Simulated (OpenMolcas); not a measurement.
# Se⁺: RASSCF and RASPT2 terms and fine-structure levels, part 2 of 3

Which level of Se⁺ lies lowest, and where do the others fall? The reference wave functions come first, then spin-orbit coupling, then second-order correlation under several settings.

OpenMolcas 26.06; ANO-RCC, DKH2, active space 5 electrons in 9 orbitals (RAS2 4s 4p; RAS3 4d, at most 2 electrons), orbitals: per spin and parity. The steps go on from the part before.

### Step 9. CASPT2: IPEA 0.25, imaginary shift 0.1 (closed shells correlated: 3d)

a.inp

```
>>> COPY JOB001 $Project.JobIph
&CASPT2
Multistate=1 1
Frozen=3 6
IPEA=0.25
Imaginary=0.1
MaxIter=60
WThr=0.0 0.3 0.05
PrWF=0.5
NoMix
>>> COPY JOB002 $Project.JobIph
&CASPT2
Multistate=8 1 2 3 4 5 6 7 8
Frozen=3 6
IPEA=0.25
Imaginary=0.1
MaxIter=60
WThr=0.0 0.3 0.05
PrWF=0.5
NoMix
>>> COPY JOB003 $Project.JobIph
&CASPT2
Multistate=3 1 2 3
Frozen=3 6
IPEA=0.25
Imaginary=0.1
MaxIter=60
WThr=0.0 0.3 0.05
PrWF=0.5
NoMix
>>> COPY JOB004 $Project.JobIph
&CASPT2
Multistate=8 1 2 3 4 5 6 7 8
Frozen=3 6
IPEA=0.25
Imaginary=0.1
MaxIter=60
WThr=0.0 0.3 0.05
PrWF=0.5
NoMix
```

On the command line:

```bash
$ OMP_NUM_THREADS=1 MOLCAS_MEM=2252 MOLCAS_PROJECT=a pymolcas a.inp > a.log
```

Standard output:

```text
Orbital specifications:
      -----------------------

      Symmetry species                           1   2
                                                ag  au
      Frozen orbitals                            3   6
      Inactive orbitals                          5   0
      Active orbitals                            6   3
      Secondary orbitals                        43  43
      Deleted orbitals                           0   0
      Number of basis functions                 57  52
Type of calculation                        SS-CASPT2
      Fock operator                              state-specific
      IPEA shift                                 0.25
      Real shift                                 0.00
      Imaginary shift                            0.10
      The input orbitals will be transformed to quasi-canonical
Reference energy:       -2427.7276465282
      E2 (Non-variational):      -0.2583850457
      Shift correction:          -0.0000546298
      E2 (Variational):          -0.2584396755
      Total energy:           -2427.9860862037
      Residual norm:              0.0000003133
      Reference weight:           0.97253
      Contributions to the CASPT2 correlation energy
      Active & Virtual Only:         -0.0309995394
      One Inactive Excited:          -0.0577304659
      Two Inactive Excited:          -0.1696550404
::    CASPT2 Root  1     Total energy:  -2427.98608620
Orbital specifications:
      -----------------------

      Symmetry species                           1   2
                                                ag  au
      Frozen orbitals                            3   6
      Inactive orbitals                          5   0
      Active orbitals                            6   3
      Secondary orbitals                        43  43
      Deleted orbitals                           0   0
      Number of basis functions                 57  52
Type of calculation                        MS-CASPT2
      Fock operator                              state-specific
      IPEA shift                                 0.25
      Real shift                                 0.00
      Imaginary shift                            0.10
      The input orbitals will be transformed to quasi-canonical
Reference energy:       -2427.6503967798
      E2 (Non-variational):      -0.2724321193
      Shift correction:          -0.0001234184
      E2 (Variational):          -0.2725555377
      Total energy:           -2427.9229523174
      Residual norm:              0.0000002877
      Reference weight:           0.96440
      Contributions to the CASPT2 correlation energy
      Active & Virtual Only:         -0.0453772360
      One Inactive Excited:          -0.0575484790
      Two Inactive Excited:          -0.1695064043
Reference energy:       -2427.6503967798
      E2 (Non-variational):      -0.2724319534
      Shift correction:          -0.0001234043
      E2 (Variational):          -0.2725553577
      Total energy:           -2427.9229521374
      Residual norm:              0.0000002878
      Reference weight:           0.96440
      Contributions to the CASPT2 correlation energy
      Active & Virtual Only:         -0.0453748803
      One Inactive Excited:          -0.0575506640
      Two Inactive Excited:          -0.1695064090
::    CASPT2 Root  1     Total energy:  -2427.92295232
::    CASPT2 Root  2     Total energy:  -2427.92295214
::    CASPT2 Root  3     Total energy:  -2427.92293917
::    CASPT2 Root  4     Total energy:  -2427.92295052
::    CASPT2 Root  5     Total energy:  -2427.92293689
::    CASPT2 Root  6     Total energy:  -2427.87903886
::    CASPT2 Root  7     Total energy:  -2427.87903917
::    CASPT2 Root  8     Total energy:  -2427.87903898
::    MS-CASPT2 Root  1     Total energy:  -2427.92295771
::    MS-CASPT2 Root  2     Total energy:  -2427.92295320
::    MS-CASPT2 Root  3     Total energy:  -2427.92294501
::    MS-CASPT2 Root  4     Total energy:  -2427.92293858
::    MS-CASPT2 Root  5     Total energy:  -2427.92293652
::    MS-CASPT2 Root  6     Total energy:  -2427.87903917
::    MS-CASPT2 Root  7     Total energy:  -2427.87903898
::    MS-CASPT2 Root  8     Total energy:  -2427.87903886
Orbital specifications:
      -----------------------

      Symmetry species                           1   2
                                                ag  au
      Frozen orbitals                            3   6
      Inactive orbitals                          5   0
      Active orbitals                            6   3
      Secondary orbitals                        43  43
      Deleted orbitals                           0   0
      Number of basis functions                 57  52
Type of calculation                        MS-CASPT2
      Fock operator                              state-specific
      IPEA shift                                 0.25
      Real shift                                 0.00
      Imaginary shift                            0.10
      The input orbitals will be transformed to quasi-canonical
Reference energy:       -2427.3467472124
      E2 (Non-variational):      -0.2558038426
      Shift correction:          -0.0001992772
      E2 (Variational):          -0.2560031198
      Total energy:           -2427.6027503322
      Residual norm:              0.0000009217
      Reference weight:           0.96580
      Contributions to the CASPT2 correlation energy
      Active & Virtual Only:         -0.0345049529
      One Inactive Excited:          -0.0531367051
      Two Inactive Excited:          -0.1681621846
Reference energy:       -2427.3467472124
      E2 (Non-variational):      -0.2558055799
      Shift correction:          -0.0001993567
      E2 (Variational):          -0.2560049366
      Total energy:           -2427.6027521490
      Residual norm:              0.0000009217
      Reference weight:           0.96579
      Contributions to the CASPT2 correlation energy
      Active & Virtual Only:         -0.0345066919
      One Inactive Excited:          -0.0531367034
      Two Inactive Excited:          -0.1681621846
::    CASPT2 Root  1     Total energy:  -2427.60275033
::    CASPT2 Root  2     Total energy:  -2427.60275215
::    CASPT2 Root  3     Total energy:  -2427.60275361
::    MS-CASPT2 Root  1     Total energy:  -2427.60275361
::    MS-CASPT2 Root  2     Total energy:  -2427.60275215
::    MS-CASPT2 Root  3     Total energy:  -2427.60275033
Orbital specifications:
      -----------------------

      Symmetry species                           1   2
                                                ag  au
      Frozen orbitals                            3   6
      Inactive orbitals                          5   0
      Active orbitals                            6   3
      Secondary orbitals                        43  43
      Deleted orbitals                           0   0
      Number of basis functions                 57  52
Type of calculation                        MS-CASPT2
      Fock operator                              state-specific
      IPEA shift                                 0.25
      Real shift                                 0.00
      Imaginary shift                            0.10
      The input orbitals will be transformed to quasi-canonical
Reference energy:       -2427.2487485692
      E2 (Non-variational):      -0.2725446589
      Shift correction:          -0.0001631514
      E2 (Variational):          -0.2727078103
      Total energy:           -2427.5214563795
      Residual norm:              0.0000003716
      Reference weight:           0.96125
      Contributions to the CASPT2 correlation energy
      Active & Virtual Only:         -0.0503849909
      One Inactive Excited:          -0.0545923589
      Two Inactive Excited:          -0.1675673092
Reference energy:       -2427.2487485692
      E2 (Non-variational):      -0.2728649114
      Shift correction:          -0.0001620460
      E2 (Variational):          -0.2730269573
      Total energy:           -2427.5217755265
      Residual norm:              0.0000003855
      Reference weight:           0.96115
      Contributions to the CASPT2 correlation energy
      Active & Virtual Only:         -0.0507002987
      One Inactive Excited:          -0.0545969910
      Two Inactive Excited:          -0.1675676216
::    CASPT2 Root  1     Total energy:  -2427.52145638
::    CASPT2 Root  2     Total energy:  -2427.52177553
::    CASPT2 Root  3     Total energy:  -2427.52177561
::    CASPT2 Root  4     Total energy:  -2427.52177585
::    CASPT2 Root  5     Total energy:  -2427.52177605
::    CASPT2 Root  6     Total energy:  -2427.50611277
::    CASPT2 Root  7     Total energy:  -2427.50608329
::    CASPT2 Root  8     Total energy:  -2427.50610136
::    MS-CASPT2 Root  1     Total energy:  -2427.52179291
::    MS-CASPT2 Root  2     Total energy:  -2427.52177682
::    MS-CASPT2 Root  3     Total energy:  -2427.52177551
::    MS-CASPT2 Root  4     Total energy:  -2427.52176292
::    MS-CASPT2 Root  5     Total energy:  -2427.52145126
::    MS-CASPT2 Root  6     Total energy:  -2427.50611277
::    MS-CASPT2 Root  7     Total energy:  -2427.50610136
::    MS-CASPT2 Root  8     Total energy:  -2427.50608329
```

This run: 33 s of run time, 1 thread of Arm Neoverse V1, shared host.

SS-RASPT2: lowest energy less the reference's lowest, -0.2584 hartree; reference weights 0.939 to 0.973. These are the single-state energies of the run (the lines without MS-).

Fine-structure levels, from the RASSI matrix with the averaged CASPT2 term energies on its diagonal:

```csv
Configuration,Term,J,E (cm-1),g,Leading %
4s2 4p3,4S*,3/2,0.0,1.997,99
4s2 4p3,2D*,3/2,13560,0.823,96
4s2 4p3,2D*,5/2,14020,1.200,100
4s2 4p3,2P*,1/2,23680,0.666,100
4s2 4p3,2P*,3/2,24270,1.315,95
4s 4p4,4P,5/2,83310,1.600,100
4s 4p4,4P,3/2,84880,1.734,100
4s 4p4,4P,1/2,85800,2.670,100
```

The strongest lines between these levels (SS-RASPT2 energies, vacuum wavelengths; moments from the reference wave functions; branching within the model space):

```
          upper            lower  type  λ (nm)   A (s-1)  branching %
  4s 4p4 4P 1/2  4s2 4p3 4S* 3/2    E1   116.6  7.70e+07         99.7
  4s 4p4 4P 3/2  4s2 4p3 4S* 3/2    E1   117.8  7.45e+07         99.7
  4s 4p4 4P 5/2  4s2 4p3 4S* 3/2    E1     120  7.03e+07         99.7
  4s 4p4 4P 1/2  4s2 4p3 2D* 3/2    E1   138.4  6.38e+04          0.1
  4s 4p4 4P 3/2  4s2 4p3 2D* 3/2    E1   140.2  8.04e+03          0.0
  4s 4p4 4P 3/2  4s2 4p3 2D* 5/2    E1   141.1  2.15e+03          0.0
  4s 4p4 4P 5/2  4s2 4p3 2D* 3/2    E1   143.4  5.64e+04          0.1
  4s 4p4 4P 5/2  4s2 4p3 2D* 5/2    E1   144.3  3.96e+04          0.1
  4s 4p4 4P 1/2  4s2 4p3 2P* 1/2    E1     161  2.67e+02          0.0
  4s 4p4 4P 1/2  4s2 4p3 2P* 3/2    E1   162.5  1.82e+05          0.2
  4s 4p4 4P 3/2  4s2 4p3 2P* 1/2    E1   163.4  8.76e+02          0.0
  4s 4p4 4P 3/2  4s2 4p3 2P* 3/2    E1     165  2.10e+05          0.3
  4s 4p4 4P 5/2  4s2 4p3 2P* 3/2    E1   169.4  1.26e+05          0.2
4s2 4p3 2P* 3/2  4s2 4p3 4S* 3/2    M1     412  3.79e+00         59.1
4s2 4p3 2P* 1/2  4s2 4p3 4S* 3/2    M1   422.2  1.68e+00         60.3
4s2 4p3 2D* 3/2  4s2 4p3 4S* 3/2    M1   737.4  1.82e-01         98.3
4s2 4p3 2P* 3/2  4s2 4p3 2D* 3/2    M1   933.9  1.51e+00         23.5
4s2 4p3 2P* 3/2  4s2 4p3 2D* 3/2    E2   933.9  1.12e-01          1.7
4s2 4p3 2P* 3/2  4s2 4p3 2D* 5/2    M1   975.9  7.55e-01         11.8
4s2 4p3 2P* 3/2  4s2 4p3 2D* 5/2    E2   975.9  2.43e-01          3.8
4s2 4p3 2P* 1/2  4s2 4p3 2D* 3/2    M1   987.8  7.96e-01         28.6
4s2 4p3 2P* 1/2  4s2 4p3 2D* 3/2    E2   987.8  1.99e-01          7.2
```

[end of part 2 of 3]
